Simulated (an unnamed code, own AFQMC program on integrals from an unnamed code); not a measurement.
# The selenium atom (triplet): AFQMC on the coupled-cluster ladder, aug-cc-pVDZ, part 2 of 2

unnamed code, Gaussian basis, and an in-house AFQMC program on its integrals; all values are calculated; aug-cc-pVDZ, frozen cores. The steps go on from the part before.

**13. CCSDTQ on UHF**

File in.yaml:

```yaml
crystal:
  periodic: [false, false, false]
  atoms:
    - {symbol: Se, position_ang: [0.000000, 0.000000, 0.000000]}
basis:
  gaussian: {orbitals: aug-cc-pVDZ}
magnetization: {spin_polarized: true, initial_magnetization: 2}
correlation: {method: ccsdtq, electrons: outside_noble_gas}
```

Command:

```bash
$ dft run in.yaml --threads 1 --pin off --events-out ev --progress --plain --max-ram 24576MiB --backend cuda --devices 0, --max-vram 18GiB
```

What it wrote:

```text
Functional definition: HF
  name "HF"
  cite "Fock, Z. Phys. 61, 126 (1930) doi:10.1007/BF01340294"
  parent pbe
  exchange = exact_x
  correlation = 0
317 factors; integrals over basis functions are off by at most 4.2e-8 eV
mean field evaluation 1: about -65301.6789 eV, gradient 3.9e0 eV
mean field evaluation 2: about -65301.6816 eV, gradient 3.9e0 eV
mean field evaluation 4: about -65301.8700 eV, gradient 4.3e-1 eV
mean field evaluation 8: about -65301.8735 eV, gradient 1.8e-3 eV
mean field evaluation 16: about -65301.8704 eV, gradient 4.5e-1 eV
mean field evaluation 32: about -65301.8735 eV, gradient 4.9e-3 eV
mean field evaluation 64: about -65301.8735 eV, gradient 2.3e-4 eV
mean field -65301.87345358 eV, -2399.7995862194 hartree, gradient 2.2e-6 eV, S^2 2.008373; 4 other end points of the search recorded, 0 dependent functions left out
14 core orbitals not correlated: weight in the atoms' cores, before any rotation towards them, 1.000 or more for the frozen orbitals, at most 0.000 for the correlated occupied ones
reference -65301.87345358 eV, -2399.7995862194 hartree; 4, 2 occupied and 18, 20 virtual orbitals, 317 factors
second order -2.06355299 eV of doubles, -0.00000000 eV of singles
cycle   1  -2.41103981 eV  change   -3.5e-1 eV  update   4.5e-2
cycle   2  -2.56410575 eV  change   -1.5e-1 eV  update   1.7e-2
cycle   3  -2.56998129 eV  change   -5.9e-3 eV  update   4.5e-3
cycle   4  -2.57191136 eV  change   -1.9e-3 eV  update   2.1e-3
cycle   5  -2.57224404 eV  change   -3.3e-4 eV  update   1.0e-3
cycle   6  -2.57217010 eV  change    7.4e-5 eV  update   3.8e-4
cycle   7  -2.57227010 eV  change   -1.0e-4 eV  update   1.6e-4
cycle   8  -2.57226925 eV  change    8.5e-7 eV  update   4.5e-5
cycle   9  -2.57225249 eV  change    1.7e-5 eV  update   1.7e-5
cycle  10  -2.57225429 eV  change   -1.8e-6 eV  update   6.0e-6
cycle  11  -2.57225439 eV  change   -9.4e-8 eV  update   2.2e-6
cycle  12  -2.57225398 eV  change    4.0e-7 eV  update   6.3e-7
Total energy: -65304.44570756 eV, -2399.8941148097 hartree
```

Wall time 6 s (1 × NVIDIA H100 80GB HBM3 with 1 thread of AMD EPYC 7R13 (Zen 3), shared host).

From the report: ⟨S²⟩ of the determinant 2.008 (pure triplet: 2.00); correlation -2.5723 eV; T1 0.008; largest double amplitude 0.04.

**14. Phaseless AFQMC, CISD trial on UHF**

It reads the integrals that the CCSD(T) run on this determinant wrote.

Command:

```bash
$ afqmc ham --method phaseless --trial cisd --walkers 4000 --populations 20 --least-time 60 --time-step 0.005 --steps-per-block 50 --equilibration-blocks 28 --max-blocks 4000 --target-error 9e-05 --factor-cut 1e-05 --start spin_pure --seed 7780 --release-times 0.24,0.5,1,1.5 --release-step 0.02 --release-every 3 --taylor-order 6
```

What it wrote:

```text
orbitals 22  electrons 4 2  factors 127 of 243
reference energy -2399.79958621 Eh
CCSD correlation -0.09250828 Eh in 9 cycles, weight of the determinant in the CISD state 0.9440
energy of the start -2399.892051 Eh
 block  time / (1/Eh)  mean weight  energy / Eh
     1     0.250  0.9999  -2399.891714
     2     0.500  1.0001  -2399.891988
     3     0.750  1.0000  -2399.892406
     4     1.000  1.0001  -2399.892772
     5     1.250  0.9999  -2399.893090
     6     1.500  1.0001  -2399.893268
     7     1.750  1.0000  -2399.893513
     8     2.000  1.0000  -2399.893757
     9     2.250  1.0000  -2399.893807
    10     2.500  1.0000  -2399.893803
    11     2.750  0.9999  -2399.893795
    12     3.000  1.0000  -2399.894085
    13     3.250  1.0000  -2399.893846
    14     3.500  0.9999  -2399.893940
    15     3.750  0.9999  -2399.893832
    16     4.000  1.0002  -2399.893963
    17     4.250  0.9999  -2399.893779
    18     4.500  1.0000  -2399.894005
    19     4.750  1.0001  -2399.894034
    20     5.000  1.0000  -2399.893976
    21     5.250  1.0000  -2399.893994
    22     5.500  1.0000  -2399.894093
    23     5.750  1.0002  -2399.893949
    24     6.000  0.9999  -2399.893964
    25     6.250  1.0002  -2399.893838
    26     6.500  1.0000  -2399.893874
    27     6.750  0.9999  -2399.893928
    28     7.000  1.0000  -2399.894169
    29     7.250  0.9999  -2399.894198
    30     7.500  1.0001  -2399.894154
    31     7.750  1.0000  -2399.894039
    32     8.000  0.9998  -2399.894081
    33     8.250  1.0001  -2399.893821
    34     8.500  1.0000  -2399.893872
    35     8.750  1.0002  -2399.893999
    36     9.000  1.0000  -2399.894001
    37     9.250  1.0001  -2399.893875
    38     9.500  1.0001  -2399.893979
    39     9.750  1.0001  -2399.894027
    40    10.000  0.9999  -2399.894062
    41    10.250  1.0001  -2399.893958
    42    10.500  1.0000  -2399.893928
    43    10.750  1.0000  -2399.893972
    44    11.000  1.0000  -2399.893977
    45    11.250  0.9999  -2399.893945
    46    11.500  0.9999  -2399.893829
    47    11.750  1.0001  -2399.893880
    48    12.000  1.0000  -2399.893835
    49    12.250  1.0000  -2399.893834
    50    12.500  1.0000  -2399.893888
    51    12.750  0.9999  -2399.894000
    52    13.000  1.0001  -2399.894094
    53    13.250  1.0000  -2399.893984
    54    13.500  1.0000  -2399.893835
    55    13.750  0.9999  -2399.893957
    56    14.000  0.9998  -2399.893639
    57    14.250  1.0000  -2399.893942
    58    14.500  1.0000  -2399.893792
    59    14.750  1.0000  -2399.893816
    60    15.000  1.0001  -2399.893899
    61    15.250  1.0000  -2399.893908
    62    15.500  0.9999  -2399.893803
    63    15.750  1.0000  -2399.893998
    64    16.000  1.0000  -2399.894120
    65    16.250  0.9999  -2399.894029
    66    16.500  1.0002  -2399.894116
    67    16.750  1.0001  -2399.894084
    68    17.000  1.0000  -2399.894019
    69    17.250  1.0000  -2399.894106
    70    17.500  1.0000  -2399.893977
    71    17.750  1.0000  -2399.894186
    72    18.000  0.9998  -2399.894161
    73    18.250  1.0000  -2399.893969
    74    18.500  0.9999  -2399.894038
    75    18.750  1.0002  -2399.893925
    76    19.000  0.9999  -2399.893921
    77    19.250  1.0003  -2399.893915
    78    19.500  1.0000  -2399.893897
error from the spread of 20 populations
released: time / (1/Eh)  energy / Eh  error  mean overlap
  0.24  -2399.894011  0.000021  0.9976
  0.50  -2399.894050  0.000024  0.9978
  1.00  -2399.894108  0.000014  0.9966
  1.50  -2399.894071  0.000022  0.9980
energy -2399.893966 +/- 0.000025 Eh
```

Energy -65304.4417 ± 0.0007 eV. Caveats: constraint bias not in the error.

**15. Phaseless AFQMC, single-determinant trial on UHF**

It reads the integrals that the CCSD(T) run on this determinant wrote.

Command:

```bash
$ afqmc ham --method phaseless --trial hf --walkers 4000 --populations 20 --least-time 40 --time-step 0.005 --steps-per-block 20 --equilibration-blocks 112 --max-blocks 4000 --target-error 0.00045 --factor-cut 1e-05 --start spin_pure --seed 3958 --taylor-order 6
```

What it wrote:

```text
orbitals 22  electrons 4 2  factors 127 of 243
reference energy -2399.79958621 Eh
CCSD correlation -0.09250828 Eh in 9 cycles, weight of the determinant in the CISD state 0.9440
energy of the start -2399.799630 Eh
 block  time / (1/Eh)  mean weight  energy / Eh
     1     0.100  1.0003  -2399.814529
     2     0.200  1.0004  -2399.826787
     3     0.300  1.0005  -2399.837444
     4     0.400  1.0006  -2399.846696
     5     0.500  1.0005  -2399.853405
     6     0.600  1.0004  -2399.859093
     7     0.700  1.0003  -2399.863524
     8     0.800  1.0002  -2399.868533
     9     0.900  1.0002  -2399.871405
    10     1.000  1.0004  -2399.874917
    11     1.100  1.0003  -2399.877876
    16     1.600  1.0001  -2399.885331
    21     2.100  1.0000  -2399.888998
    26     2.600  1.0002  -2399.890544
    31     3.100  1.0001  -2399.892968
    36     3.600  1.0002  -2399.894246
    41     4.100  0.9999  -2399.893936
    46     4.600  1.0001  -2399.893119
    51     5.100  0.9999  -2399.895867
    56     5.600  0.9999  -2399.893955
    61     6.100  1.0001  -2399.893967
    66     6.600  1.0000  -2399.894171
    71     7.100  0.9999  -2399.895150
    76     7.600  1.0000  -2399.893835
    81     8.100  1.0001  -2399.893754
    86     8.600  1.0000  -2399.894813
    91     9.100  1.0000  -2399.895050
    96     9.600  1.0002  -2399.894189
   101    10.100  0.9998  -2399.893959
   106    10.600  0.9999  -2399.892966
   111    11.100  0.9999  -2399.895243
   116    11.600  0.9998  -2399.891659
   121    12.100  0.9999  -2399.894209
   126    12.600  0.9999  -2399.892604
   131    13.100  1.0000  -2399.889865
   136    13.600  1.0001  -2399.893015
   141    14.100  1.0000  -2399.893442
   146    14.600  0.9994  -2399.891314
   151    15.100  1.0000  -2399.892494
   156    15.600  0.9999  -2399.891499
   161    16.100  1.0001  -2399.888981
   166    16.600  0.9999  -2399.890277
   171    17.100  0.9999  -2399.891577
   176    17.600  0.9999  -2399.890926
   181    18.100  1.0000  -2399.892314
   186    18.600  1.0001  -2399.890968
   191    19.100  1.0001  -2399.892689
   196    19.600  0.9999  -2399.891373
   201    20.100  1.0000  -2399.895293
error from the spread of 20 populations
energy -2399.892167 +/- 0.000441 Eh
```

Hardware: 1 × NVIDIA H100 80GB HBM3 with 2 threads of AMD EPYC 7R13 (Zen 3), shared host.

Energy -65304.3927 ± 0.0120 eV. Caveats: constraint bias not in the error.

**16. Free-projection AFQMC, CISD trial on UHF**

It reads the integrals that the CCSD(T) run on this determinant wrote.

Command:

```bash
$ afqmc ham --method free --trial cisd --walkers 4000 --time-step 0.03 --max-blocks 4000 --target-error 0.00018 --factor-cut 1e-05 --seed 1059 --times 0,0.3,0.6,1.2,1.8,2.4,3.6,4.8,6 --taylor-order 8
```

What it wrote:

```text
orbitals 22  electrons 4 2  factors 127 of 243
reference energy -2399.79958621 Eh
CCSD correlation -0.09250828 Eh in 9 cycles, weight of the determinant in the CISD state 0.9440
repeat  energy at the last time / Eh  error
    10  -2399.894092  0.000057
    20  -2399.894085  0.000033
    30  -2399.894096  0.000025
time / (1/Eh)  energy / Eh  error  mean overlap
  0.00  -2399.892096  0.000005  1.0592
  0.30  -2399.893117  0.000008  1.0598
  0.60  -2399.893574  0.000010  1.0607
  1.20  -2399.893934  0.000010  1.0616
  1.80  -2399.894042  0.000012  1.0613
  2.40  -2399.894091  0.000015  1.0611
  3.60  -2399.894120  0.000014  1.0630
  4.80  -2399.894141  0.000016  1.0619
  6.00  -2399.894099  0.000025  1.0662
energy -2399.894099 +/- 0.000025 Eh
```

Energy -65304.4453 ± 0.0007 eV. Caveats: remainder of the start not in the error.

**17. AFQMC on the ladder**

The full CI on restricted orbitals is not used as the yardstick for these unrestricted rows.

On the UHF determinant, counted from CCSDTQ (a yardstick, not exact):

```
                                                              level  energy (eV)  from CCSDTQ (meV)  statistical error (meV)
                                                                 HF  -65301.8735            +2572.3                               
                                                                MP2  -65303.9370             +508.7                               
                                                               CCSD  -65304.3907              +55.0                               
                                                            CCSD(T)  -65304.4330              +12.7                               
                                                           CCSDT(Q)  -65304.4452               +0.5                               
                                                             CCSDTQ  -65304.4457                0.0                               
              Phaseless AFQMC, CISD trial, step 0.005, 4000 walkers  -65304.4417               +4.1                      0.7
Phaseless AFQMC, single-determinant trial, step 0.005, 4000 walkers  -65304.3927              +53.0                     12.0
         Free-projection AFQMC, CISD trial, step 0.03, 4000 walkers  -65304.4453               +0.4                      0.7
```

The functionals' totals stand on their own zeros and serve differences with other points: PBE -65337.244 eV; r2SCAN -65346.765 eV; PBE0 -65339.427 eV; B3LYP -65348.151 eV; wB97M-V -65343.619 eV; B2PLYP -65335.755 eV.

**18. What came out**

What follows sums up all 2 parts.

| quantity | value |
| --- | --- |
| CCSD(T) on UHF from CCSDTQ | +12.7 meV |
| Phaseless AFQMC, CISD trial on UHF from CCSDTQ | +4.1 ± 0.7 meV |
| Phaseless AFQMC, single-determinant trial on UHF from CCSDTQ | +53.0 ± 12.0 meV |
| Free-projection AFQMC, CISD trial on UHF from CCSDTQ | +0.4 ± 0.7 meV |

On UHF the phaseless walk with the CISD trial lies +4.1 meV from CCSDTQ, 6 times its error bar. A single-determinant trial moves the result by +49.0 meV. Free projection has no constraint; at the last time it gives +0.4 ± 0.7 meV, and from a start that isn't spin pure other spins can mix in. Error bars are statistical and leave out the constraint, the time step and what remains of the start.
